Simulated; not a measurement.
# SiP2O7: field gradients as cell or settings change, part 2 of 4

More tests of how the quadrupolar parameters of SiP2O7 respond to changes of cell, atoms or settings. The cell is an entry of the Crystallography Open Database (COD). Its positions were relaxed in an earlier run. Planned: ions relaxed at fixed cell; functional r2SCAN at the relaxed positions; a check of accuracy; a check of chi_scale with grid.

DFT, PBE, plane-wave PAW, default files, scalar-relativistic, frozen cores, as far as a step names no other. The steps go on from the part before.

**3. Functional r2SCAN at the relaxed positions**

The input, input.yaml:

```yaml
crystal:
  lattice:
    - [4.7158, 0.0, 0.0]
    - [-2.3579, 4.0840025992, 0.0]
    - [0.0, 0.0, 11.917]
  atoms:
    - { symbol: Si, position: [0.0, 0.0, 0.0104003558] }
    - { symbol: Si, position: [0.0, 0.0, 0.5104003558] }
    - { symbol: P, position: [0.6666666667, 0.3333333333, 0.3911776184] }
    - { symbol: P, position: [0.3333333333, 0.6666666667, 0.8911776184] }
    - { symbol: P, position: [0.6666666667, 0.3333333333, 0.1296230666] }
    - { symbol: P, position: [0.3333333333, 0.6666666667, 0.6296230666] }
    - { symbol: O, position: [0.9450060969, 0.2734544979, 0.0971666319] }
    - { symbol: O, position: [0.671551599, 0.9450060969, 0.5971666319] }
    - { symbol: O, position: [0.7265455021, 0.671551599, 0.0971666319] }
    - { symbol: O, position: [0.0549939031, 0.7265455021, 0.5971666319] }
    - { symbol: O, position: [0.328448401, 0.0549939031, 0.0971666319] }
    - { symbol: O, position: [0.2734544979, 0.328448401, 0.5971666319] }
    - { symbol: O, position: [0.6666666667, 0.3333333333, 0.2604010421] }
    - { symbol: O, position: [0.3333333333, 0.6666666667, 0.7604010421] }
    - { symbol: O, position: [0.9450166157, 0.2734630851, 0.4236326738] }
    - { symbol: O, position: [0.6715535307, 0.9450166157, 0.9236326738] }
    - { symbol: O, position: [0.7265369149, 0.6715535307, 0.4236326738] }
    - { symbol: O, position: [0.0549833843, 0.7265369149, 0.9236326738] }
    - { symbol: O, position: [0.3284464693, 0.0549833843, 0.4236326738] }
    - { symbol: O, position: [0.2734630851, 0.3284464693, 0.9236326738] }
kpoints:
  mp_grid: { grid: [6, 6, 2] }
scf:
  occupations: { method: fermi_dirac, width: 0.02 }
hamiltonian:
  xc: r2scan
  pseudopotentials: { kind: paw, frozen_core: stored }
output:
  forces: true
  stress: true
  populations: true
  efg: { quadrupole_moments_barn: { O: -0.02558 } }
```

Command:

```bash
> dft run input.yaml --threads 4 --pin off --max-ram 8192MiB --backend cpu --events-out ev --progress --plain --runs-dir out
```

What it wrote:

```text
Warning: the atoms were moved onto the symmetric positions of the space group found under crystal.symmetry.tolerance 1.0e-5 (fractional; no operation is sought that the atoms, as they stand in a round, miss by more than twice it, and no atom is moved by as much as it), and the run uses the moved positions. Before a round's move an operation carried an atom to 4.65e-5 Å from where it should land, the largest such distance. Atom 16 (counting from 0) moved farthest, by 2.32e-5 Å; the longest move in fractions of the cell, of whichever atom, is 0.67 of the tolerance, in 1 round. To run the atoms as typed, lower crystal.symmetry.tolerance until the operations that they miss are no longer found, or set crystal.symmetry.detect: false (a key that needs symmetry detection or time reversal refuses this as the deck is read). The positions used, in the order of the run's atom list: position: [0.0, 0.0, 0.010399999999999972]; position: [0.0, 0.0, 0.5104]; position: [0.6666666666666667, 0.3333333333333333, 0.3911772759]; position: [0.3333333333333333, 0.6666666666666667, 0.8911772759]; position: [0.6666666666666667, 0.3333333333333333, 0.1296227241]; position: [0.3333333333333333, 0.6666666666666667, 0.6296227241]; position: [0.9450113563166667, 0.2734587914833333, 0.09716697904999998]; position: [0.6715525648333334, 0.9450113563166667, 0.5971669790499999]; position: [0.7265412085166667, 0.6715525648333334, 0.09716697904999998]; position: [0.05498864368333333, 0.7265412085166667, 0.5971669790499999]; position: [0.32844743516666663, 0.05498864368333333, 0.09716697904999998]; position: [0.2734587914833333, 0.32844743516666663, 0.5971669790499999]; position: [0.6666666666666667, 0.3333333333333333, 0.2604]; position: [0.3333333333333333, 0.6666666666666667, 0.7604]; position: [0.9450113563166667, 0.2734587914833333, 0.42363302095000005]; position: [0.6715525648333334, 0.9450113563166667, 0.92363302095]; position: [0.7265412085166667, 0.6715525648333334, 0.42363302095000005]; position: [0.05498864368333333, 0.7265412085166667, 0.92363302095]; position: [0.32844743516666663, 0.05498864368333333, 0.42363302095000005]; position: [0.2734587914833333, 0.32844743516666663, 0.92363302095]; The lattice was moved too: crystal.lattice keeps the space group found at crystal.symmetry.tolerance 1.0e-5 only nearly: the operation that it misses by the most changes a squared length by the fraction 1.41e-11. The run uses the lattice that is a stretch of the typed one, with no rotation, onto the one that keeps every operation to a double's rounding (on a very oblique basis the stretch itself rounds by more); the deck's lattice vector that moved farthest moved by 1.93e-11 Å. To run the lattice as typed, set crystal.symmetry.detect: false, as for the atoms. crystal.lattice made exact, in Å and degrees: [[4.715800000019251, 0.0, 0.0], [-2.3579000000096255, 4.084002599183328, 0.0], [0.0, 0.0, 11.917]]. Pasted over the deck's crystal.lattice, beside positions in fractional coordinates, it runs the same cell (given as lengths and angles, that cell in the form's own orientation, a rigid turn of the misfit's size from the one run here, for which a checkpoint.post_process_only pass over this run's state can be refused: where this run relaxes nothing, give such a pass this deck's own crystal.lattice, as typed; behind a relaxation, as crystal.lattice, the state's own cell, identity.cell in its checkpoint.json), and a matrix so pasted ends this notice, except on a very skew basis of the lattice, where the rounding of the pasted numbers themselves can read as a misfit: the cell is then moved again, and that move is told again. The lattice as run is in this notice's lattice.as_run_ang field (Run.prep()["deck_notices"] in Python, the deck_notice line of an events file, deck_notices of dft run --dry-run=json, or deck_notices in record.json in the deck's checkpoint.write directory).
Warning: RAYON_NUM_THREADS=4 ignored (pool sized by the plan → 4); use --threads N
Engine: dft, x86_64-unknown-linux-gnu
Pseudopotentials: kind: paw
Pseudopotential: Si, paw, valence charge 4, recommended cutoff 500 eV (meta_gga), Si.paw
Pseudopotential: P, paw, valence charge 5, recommended cutoff 500 eV (meta_gga), P.paw
Pseudopotential: O, paw, valence charge 6, recommended cutoff 500 eV (meta_gga), O.paw
Functional definition: r2SCAN
  parameter k0 = 0.174
  parameter k1 = 0.065
  parameter a1 = 4.9479
  exchange = r2scan_x(k0 = k0, k1 = k1, a1 = a1)
  correlation = r2scan_c
Crystal: 20 atoms, lattice volume = 229.514 Å³
Basis set: ecut = 500 eV, 5869 PW (Γ), exchange–correlation on 144×144×360 points (64 copies of the dense FFT grid, shifted against one another)
Bands: 76, of which v1, the nominal top of the filled ones, is band 56 counted from 1 (55 counted from 0)
Symmetry: 12 space group operations
Space group: P63/m (ITA 176), of the structure as read, at distance tolerance 6.1e-5 Å
k-points: 16 of 72
Non-local potential: Si, projectors of the file, l = 0: 2, l = 1: 2, l = 2: 2
Non-local potential: P, projectors of the file, l = 0: 2, l = 1: 2, l = 2: 2
Non-local potential: O, projectors of the file, l = 0: 2, l = 1: 2, l = 2: 1
PAW form: soft (Blöchl's): semilocal exchange-correlation on the pseudo side does not see the compensation charge
PAW frozen core: Si, as the file was generated: the input asks for it (`frozen_core: stored`)
PAW frozen core: P, as the file was generated: the input asks for it (`frozen_core: stored`)
PAW frozen core: O, as the file was generated: the input asks for it (`frozen_core: stored`)
PAW one-centre angular grid: Si, 302 points (default); XC on 160 Gauss nodes
PAW one-centre angular grid: P, 302 points (default); XC on 160 Gauss nodes
PAW one-centre angular grid: O, 302 points (default); XC on 160 Gauss nodes
Initial density: superposition of atomic densities (neutral atoms: chi_scale 0, normalization atom), corrected by the library's trained network
Initial wavefunctions: pseudopotential atomic-orbital guess
Functional: x = r2scan, c = r2scan; τ floored in thin density (d = 2e-4 eV/Å³)
SCF iter   1: F=—  HF=-12287.870874 eV  |F-HF|=—  |Δ(HF+E_count)|=         —  Δρ=9.04e-3  dr2=1.78e-1  dr2_τ=2.07e0  ethr=1.77e-3  ⟨swp⟩=7.7  Hψ=6617  notcnv=0  defer=98
preconditioner: auto → Resta (q_TF=auto, 2.421 Å⁻¹)  ε∞=2.9  [insulator: Δε(μ)=7.002 eV  Ē_g=18.715 eV  σ=0.020 eV  W_gap=1.00  n_scr=50 (ndim 8)  ℏωp=25.9 eV  f_vac=0.172  D(μ)=0.00/eV (n_scr^D=0)  ε∞_Penn≈2.9]
SCF iter   2: F=—  HF=-12288.450558 eV  |F-HF|=—  |Δ(HF+E_count)|=   5.80e-1  Δρ=5.44e-3  dr2=4.39e-2  dr2_τ=3.83e-3  ethr=1.59e-4  ⟨swp⟩=3.2  Hψ=2508  notcnv=0  defer=221
SCF iter   3: F=—  HF=-12288.446034 eV  |F-HF|=—  |Δ(HF+E_count)|=   4.52e-3  Δρ=8.29e-4  dr2=1.03e-3  dr2_τ=4.20e-4  ethr=3.92e-5  ⟨swp⟩=2.9  Hψ=1805  notcnv=0  defer=221
SCF iter   4: F=—  HF=-12288.446255 eV  |F-HF|=—  |Δ(HF+E_count)|=   2.22e-4  Δρ=2.16e-4  dr2=5.24e-5  dr2_τ=1.40e-5  ethr=9.16e-7  ⟨swp⟩=2.0  Hψ=1950  notcnv=0  defer=221
SCF iter   5: F=—  HF=-12288.446151 eV  |F-HF|=—  |Δ(HF+E_count)|=   1.05e-4  Δρ=1.03e-4  dr2=1.66e-5  dr2_τ=2.43e-6  ethr=4.67e-8  ⟨swp⟩=3.0  Hψ=2015  notcnv=0  defer=221
SCF iter   6: F=—  HF=-12288.446151 eV  |F-HF|=—  |Δ(HF+E_count)|=   6.54e-8  Δρ=2.03e-5  dr2=8.62e-7  dr2_τ=9.58e-8  ethr=1.49e-8  ⟨swp⟩=2.1  Hψ=1898  notcnv=0  defer=221
SCF iter   7: F=—  HF=-12288.446151 eV  |F-HF|=—  |Δ(HF+E_count)|=   5.39e-7  Δρ=1.03e-5  dr2=2.33e-7  dr2_τ=1.37e-8  ethr=8.93e-11  ⟨swp⟩=19.2  Hψ=8700  notcnv=0
SCF iter   8: F=-12288.446151 eV  HF=-12288.446151 eV  |F-HF|=9.21e-9  |Δ(HF+E_count)|=   4.17e-8  Δρ=1.75e-6  dr2=6.61e-9  dr2_τ=9.67e-10  ethr=8.93e-11  ⟨swp⟩=5.1  Hψ=4246  notcnv=0
SCF 1 converged in 8 iterations: F = -12288.446151 eV  dr2 = 6.61e-9
SCF converged after 8 iterations
Free energy (F): -12288.446151 eV
Harris-Foulkes:  -12288.446151 eV  (|F-HF|=9.21e-9)
Internal energy: -12288.446151 eV  (E = F + TS)
E sigma→0 (E₀):  -12288.446151 eV
Fermi energy:    6.715066 eV
--- Per-component energies (eV) ---
  E_band       = -532.322510
  E_kinetic    = 2926.257484
  E_local      = -7499.822537  (includes V_loc(G=0)·N_el)
  E_nonlocal   = 823.711581
  E_hartree    = 2769.337222
  E_xc         = -1377.999484
  E_vxc        = -1866.711870  (∫ρ·V_xc dr)
  E_paw        = -5594.980144  (= ΣΔE_a)
  E_vpaw       = -571.604033  (= ΣTr[D̂ρ^β])
  E_aug_tail   = 0.015605  (compensation charges beyond the density's cutoff)
  E_vtau       = 117.157121  (kinetic-family band-sum trace: ∫τ·v_τ [+ j·A + Jᵃ·Aᵃ] dr)
  E_ewald      = -4334.965879
  E_smearing   = -0.000000  (= −TS)
  E_closure    = 0.000000  (closes the sum)
  Σ components = -12288.446151   (vs F -12288.446151, Δ=0.00e0)
--- Forces (eV/Å), atoms counted from 1 ---
  atom   1  Si    -0.00000000    -0.00000000     0.00000000
  atom   2  Si    -0.00000000     0.00000000     0.00000000
  atom   3  P     -0.00000000    -0.00000000    -0.06916529
  atom   4  P      0.00000000     0.00000000    -0.06916529
  atom   5  P     -0.00000000    -0.00000000     0.06916529
  atom   6  P      0.00000000     0.00000000     0.06916529
  atom   7  O     -0.46855409    -0.06452016    -0.06911853
  atom   8  O     -0.17840095    -0.43803983    -0.06911853
  atom   9  O      0.29015315    -0.37351966    -0.06911853
  atom  10  O      0.46855409     0.06452016    -0.06911853
  atom  11  O      0.17840095     0.43803983    -0.06911853
  atom  12  O     -0.29015315     0.37351966    -0.06911853
  atom  13  O     -0.00000000    -0.00000000     0.00000000
  atom  14  O      0.00000000     0.00000000     0.00000000
  atom  15  O     -0.46855409    -0.06452016     0.06911853
  atom  16  O     -0.17840095    -0.43803983     0.06911853
  atom  17  O      0.29015315    -0.37351966     0.06911853
  atom  18  O      0.46855409     0.06452016     0.06911853
  atom  19  O      0.17840095     0.43803983     0.06911853
  atom  20  O     -0.29015315     0.37351966     0.06911853
  max |Σ_I F_I| component: 1.67e-16 eV/Å
--- Stress (GPa, compression-positive) ---
       -3.668995      -0.000000       0.000000
        0.000000      -3.668995       0.000000
        0.000000       0.000000       1.815146
  P = ⅓ Tr σ = -1.8409 GPa (-18.409 kbar)
--- PAW observables at the nuclei: V_zz in 10²¹ V/m², potentials from the cell's mean, atoms counted from 1 ---
  atom   1  Si V_zz =    +0.230466   η = 0.0000   by run symmetry: allowed
            electrostatic potential = -1353.084309 V   contact ρ = none
  atom   2  Si V_zz =    +0.230466   η = 0.0000   by run symmetry: allowed
            electrostatic potential = -1353.084309 V   contact ρ = none
  atom   3  P  V_zz =    +4.332832   η = 0.0000   by run symmetry: allowed
            electrostatic potential = -1486.979998 V   contact ρ = none
  atom   4  P  V_zz =    +4.332832   η = 0.0000   by run symmetry: allowed
            electrostatic potential = -1486.979998 V   contact ρ = none
  atom   5  P  V_zz =    +4.332832   η = 0.0000   by run symmetry: allowed
            electrostatic potential = -1486.979998 V   contact ρ = none
  atom   6  P  V_zz =    +4.332832   η = 0.0000   by run symmetry: allowed
            electrostatic potential = -1486.979998 V   contact ρ = none
  atom   7  O  V_zz =   +12.677811   η = 0.3078   by run symmetry: allowed   C_q = -7.8415 MHz
            electrostatic potential = -620.015345 V   contact ρ = none
  atom   8  O  V_zz =   +12.677811   η = 0.3078   by run symmetry: allowed   C_q = -7.8415 MHz
            electrostatic potential = -620.015345 V   contact ρ = none
  atom   9  O  V_zz =   +12.677811   η = 0.3078   by run symmetry: allowed   C_q = -7.8415 MHz
            electrostatic potential = -620.015345 V   contact ρ = none
  atom  10  O  V_zz =   +12.677811   η = 0.3078   by run symmetry: allowed   C_q = -7.8415 MHz
            electrostatic potential = -620.015345 V   contact ρ = none
  atom  11  O  V_zz =   +12.677811   η = 0.3078   by run symmetry: allowed   C_q = -7.8415 MHz
            electrostatic potential = -620.015345 V   contact ρ = none
  atom  12  O  V_zz =   +12.677811   η = 0.3078   by run symmetry: allowed   C_q = -7.8415 MHz
            electrostatic potential = -620.015345 V   contact ρ = none
  atom  13  O  V_zz =   +16.703948   η = 0.0000   by run symmetry: allowed   C_q = -10.3318 MHz
            electrostatic potential = -618.924875 V   contact ρ = none
  atom  14  O  V_zz =   +16.703948   η = 0.0000   by run symmetry: allowed   C_q = -10.3318 MHz
            electrostatic potential = -618.924875 V   contact ρ = none
  atom  15  O  V_zz =   +12.677811   η = 0.3078   by run symmetry: allowed   C_q = -7.8415 MHz
            electrostatic potential = -620.015345 V   contact ρ = none
  atom  16  O  V_zz =   +12.677811   η = 0.3078   by run symmetry: allowed   C_q = -7.8415 MHz
            electrostatic potential = -620.015345 V   contact ρ = none
  atom  17  O  V_zz =   +12.677811   η = 0.3078   by run symmetry: allowed   C_q = -7.8415 MHz
            electrostatic potential = -620.015345 V   contact ρ = none
  atom  18  O  V_zz =   +12.677811   η = 0.3078   by run symmetry: allowed   C_q = -7.8415 MHz
            electrostatic potential = -620.015345 V   contact ρ = none
  atom  19  O  V_zz =   +12.677811   η = 0.3078   by run symmetry: allowed   C_q = -7.8415 MHz
            electrostatic potential = -620.015345 V   contact ρ = none
  atom  20  O  V_zz =   +12.677811   η = 0.3078   by run symmetry: allowed   C_q = -7.8415 MHz
            electrostatic potential = -620.015345 V   contact ρ = none
--- Band table (eV; the first three rows and the last of 16) ---
  k-point 0: bands = ["-19.4863", "-19.0816", "-18.7699", "-17.7847", "-17.1577", "-16.4290", "-15.9235", "-15.9235", "-15.9032", "-15.9032", "-15.6437", "-15.6437", "-15.6206", "-15.6206", "-9.2122", "-7.9681", "-7.4330", "-5.5857", "-5.1370", "-4.3959", "-4.1271", "-4.1271", "-3.8216", "-3.8216", "-2.7952", "-2.7952", "-2.3723", "-2.3723", "-1.3452", "-0.8589", "-0.4441", "-0.4441", "0.0714", "0.0714", "0.1370", "0.1370", "0.6439", "0.7565", "0.7565", "1.1002", "1.3483", "1.3483", "1.4272", "1.4272", "1.7783", "1.8689", "1.9211", "2.3140", "2.3973", "2.3973", "2.6752", "2.6752", "2.6794", "2.6794", "3.2073", "3.2073", "10.2006", "11.6269", "11.6631", "11.7204", "12.6713", "12.7831", "13.2063", "13.2063", "13.3448", "13.4108", "13.5512", "14.3263", "14.3263", "14.7746", "14.7756", "14.7756", "15.4070", "15.4070", "17.0188", "17.1297"]
  k-point 1: bands = ["-19.3541", "-19.3541", "-18.2914", "-18.2914", "-16.7110", "-16.7110", "-15.9137", "-15.9137", "-15.9137", "-15.9137", "-15.6317", "-15.6317", "-15.6317", "-15.6317", "-8.7871", "-8.7871", "-6.4440", "-6.4440", "-4.6336", "-4.6336", "-3.9962", "-3.9962", "-3.9962", "-3.9962", "-2.5616", "-2.5616", "-2.5616", "-2.5616", "-1.1387", "-1.1387", "-0.2978", "-0.2978", "-0.2978", "-0.2978", "0.5527", "0.5527", "0.5527", "0.5527", "0.9262", "0.9262", "1.3919", "1.3919", "1.3919", "1.3919", "1.8126", "1.8126", "2.1064", "2.1064", "2.4584", "2.4584", "2.4584", "2.4584", "3.0214", "3.0214", "3.0214", "3.0214", "10.6942", "10.6942", "12.0182", "12.0182", "12.4299", "12.4299", "13.4680", "13.4680", "13.6063", "13.6063", "13.6063", "13.6063", "14.2941", "14.2941", "15.2622", "15.2622", "15.2622", "15.2622", "16.8661", "16.8661"]
  k-point 2: bands = ["-19.4148", "-19.0623", "-18.6522", "-17.7374", "-17.1573", "-16.4067", "-16.1293", "-16.0803", "-15.9710", "-15.9519", "-15.7037", "-15.7001", "-15.6232", "-15.6002", "-8.9822", "-7.8913", "-7.2071", "-5.4038", "-5.2836", "-4.3134", "-4.2229", "-3.9998", "-3.7877", "-3.6326", "-2.8981", "-2.6981", "-2.4959", "-2.2338", "-1.2440", "-0.7823", "-0.5672", "-0.4100", "-0.0370", "-0.0102", "0.0589", "0.0937", "0.2483", "0.7021", "0.9401", "1.2391", "1.2480", "1.2659", "1.4184", "1.4796", "1.7826", "1.9238", "2.0501", "2.0556", "2.2407", "2.4177", "2.4705", "2.6200", "2.6349", "2.7429", "3.0725", "3.1704", "10.6291", "11.8461", "11.9090", "11.9654", "12.6714", "12.7442", "12.8541", "13.2404", "13.3346", "13.5425", "14.0217", "14.2789", "14.3763", "14.3916", "14.9615", "15.0415", "15.2703", "15.5361", "16.6664", "16.9327"]
  k-point 15: bands = ["-19.0548", "-19.0548", "-17.7700", "-17.7700", "-17.1400", "-17.1400", "-16.5025", "-16.5025", "-16.0210", "-16.0210", "-15.8470", "-15.8470", "-15.7587", "-15.7587", "-7.8302", "-7.8302", "-5.9649", "-5.9649", "-4.6402", "-4.6402", "-3.6952", "-3.6952", "-3.6273", "-3.6273", "-2.7171", "-2.7171", "-2.4264", "-2.4264", "-0.8968", "-0.8968", "-0.7943", "-0.7943", "-0.7849", "-0.7849", "0.2676", "0.2676", "0.2912", "0.2912", "0.8604", "0.8604", "1.2711", "1.2711", "1.3782", "1.3782", "1.7812", "1.7812", "1.9424", "1.9424", "2.3468", "2.3468", "2.4984", "2.4984", "2.6384", "2.6384", "2.8871", "2.8871", "12.0330", "12.0330", "12.5254", "12.5254", "13.0396", "13.0396", "13.0773", "13.0773", "13.5867", "13.5867", "13.5959", "13.5959", "14.2444", "14.2444", "15.0340", "15.0340", "15.8690", "15.8690", "16.5291", "16.5291"]
--- Löwdin populations: 20 sites ---
  site symbol       q [e]
     0     Si      2.2482
     1     Si      2.2482
     2      P      2.6718
     3      P      2.6718
     4      P      2.6718
     5      P      2.6718
     6      O      6.7813
     7      O      6.7813
     8      O      6.7813
     9      O      6.7813
    10      O      6.7813
    11      O      6.7813
    12      O      6.7771
    13      O      6.7771
    14      O      6.7813
    15      O      6.7813
    16      O      6.7813
    17      O      6.7813
    18      O      6.7813
    19      O      6.7813
  spilling = 0.016841 (of n_electrons = 112.000000)
```

Run time: 15 s. Hardware: 4 threads of Intel Xeon Platinum 8259CL at 2.50GHz (Skylake/Cascade Lake), shared host; peak memory 1.4 GiB.

The run ends with gap on the mesh 6.99 eV, largest force 0.478 eV/Å, pressure -1.8 GPa.

What changed since step 2 (V_zz in 10²¹ V/m²):

```csv
site,atoms,"V_zz, PBE, rigid cores","V_zz, r2SCAN, rigid cores","η, PBE, rigid cores","η, r2SCAN, rigid cores"
Si,"1, 2",0.23,0.23,0.00,0.00
P,"3, 4, 5, …",4.14,4.33,0.00,0.00
O7,"7, 8, 9, …",12.47,12.68,0.30,0.31
O13,"13, 14",16.41,16.70,0.00,0.00
```

The sizes of the gradients above 0.15 moved by 1.7 % in the median, 5 % at the site that moves most (small gradients counted from 0.15; P, 4.14 to 4.33). The cutoff follows the datasets, from 420 to 500 eV. With rigid cores the core electrons don't respond to the crystal's field.

(Part 2 of 4 ends here.)
